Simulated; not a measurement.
# KCaHfBiO6: normal modes

The task, for KCaHfBiO6: relax the cell and compute the harmonic modes.

Method: DFT PBEsol, scalar-relativistic, plane waves, PAW.

**1. The structure to begin with**

The structure is cubic, space group F-43m (No. 216). Conventional cell: a = 8.327 Å, b = 8.327 Å, c = 8.327 Å, α = 90.00°, β = 90.00°, γ = 90.00°. K (site symmetry -43m) is surrounded by 12 O at 2.94 Å. Around Ca (site symmetry -43m) lie 12 O at 2.94 Å. Around Hf (site symmetry -43m) lie 6 O at 2.06 Å. Bi (site symmetry -43m) has 6 O at 2.10 Å as nearest neighbours. O (site symmetry 2mm) is surrounded by 1 Hf at 2.06 Å and 1 Bi at 2.10 Å and 2 K at 2.94 Å and 2 Ca at 2.94 Å.

As a file:

```cif
data_structure
_symmetry_space_group_name_H-M 'P 1'
_symmetry_Int_Tables_number 1
_cell_length_a 5.8878
_cell_length_b 5.8878
_cell_length_c 5.8878
_cell_angle_alpha 60.000
_cell_angle_beta 60.000
_cell_angle_gamma 60.000
_cell_volume 144.32
loop_
_atom_site_label
_atom_site_type_symbol
_atom_site_fract_x
_atom_site_fract_y
_atom_site_fract_z
_atom_site_occupancy
K1 K 0.25000 0.25000 0.25000 1
Ca1 Ca 0.75000 0.75000 0.75000 1
Hf1 Hf 0.50000 0.50000 0.50000 1
Bi1 Bi 0.00000 0.00000 0.00000 1
O1 O 0.74738 0.25262 0.25262 1
O2 O 0.25262 0.74738 0.74738 1
O3 O 0.74738 0.74738 0.25262 1
O4 O 0.25262 0.25262 0.74738 1
O5 O 0.25262 0.74738 0.25262 1
O6 O 0.74738 0.25262 0.74738 1
```

The structure comes from the Materials Project (structure only).

**2. A first look at the start**

input.yaml reads:

```yaml
crystal:
  lattice:
    - [0.0, 4.16326931, 4.16326931]
    - [4.16326931, 0.0, 4.16326931]
    - [4.16326931, 4.16326931, 0.0]
  atoms:
    - { symbol: K, position: [0.25, 0.25, 0.25] }
    - { symbol: Ca, position: [0.75, 0.75, 0.75] }
    - { symbol: Hf, position: [0.5, 0.5, 0.5] }
    - { symbol: Bi, position: [0.0, 0.0, 0.0] }
    - { symbol: O, position: [0.74738248, 0.25261752, 0.25261752] }
    - { symbol: O, position: [0.25261752, 0.74738248, 0.74738248] }
    - { symbol: O, position: [0.74738248, 0.74738248, 0.25261752] }
    - { symbol: O, position: [0.25261752, 0.25261752, 0.74738248] }
    - { symbol: O, position: [0.25261752, 0.74738248, 0.25261752] }
    - { symbol: O, position: [0.74738248, 0.25261752, 0.74738248] }
basis:
  ecutwfc: 420
kpoints:
  mp_grid: { grid: [4, 4, 4] }
hamiltonian:
  xc: pbesol
scf:
  occupations: { method: gaussian, width: 0.1 }
output:
  forces: true
  stress: true
  eigenvalues: true
```

The run is started by

```bash
$ dft run input.yaml --threads 2 --pin off --max-ram 5120MiB --backend cpu --events-out ev --progress --plain --runs-dir out
```

The program printed (excerpt; [...] marks lines left out):

```text
[...]
SCF converged after 8 iterations
Free energy (F): -34521.550489 eV
[...]
E sigma→0 (E₀):  -34521.550489 eV
Fermi energy:    9.114258 eV
[...]
--- Forces (eV/Å), atoms counted from 1 ---
  atom   1  K      0.00000000    -0.00000000    -0.00000000
  atom   2  Ca    -0.00000000     0.00000000     0.00000000
  atom   3  Hf    -0.00000000     0.00000000    -0.00000000
  atom   4  Bi    -0.00000000    -0.00000000     0.00000000
  atom   5  O     -0.25084627     0.00000000     0.00000000
  atom   6  O      0.25084627    -0.00000000     0.00000000
  atom   7  O      0.00000000    -0.00000000     0.25084627
  atom   8  O     -0.00000000     0.00000000    -0.25084627
[...]
--- Stress (GPa, compression-positive) ---
       -4.943147      -0.000000      -0.000000
        0.000000      -4.943147       0.000000
       -0.000000       0.000000      -4.943147
  P = ⅓ Tr σ = -4.9431 GPa (-49.431 kbar)
--- Band table (eV; the first three rows and the last of 8) ---
[...]
```

It took 2.3 s on 2 threads of Intel Xeon 6975P-C (Granite Rapids), shared host; peak memory 0.51 GiB.

The probe gives pressure -4.9 GPa, largest force 0.25 eV/Å, gap on this mesh 1.29 eV. By this gap the next run takes a mesh of 6×6×6 and a smearing of 0.02 eV.

[end of part 1 of 3]
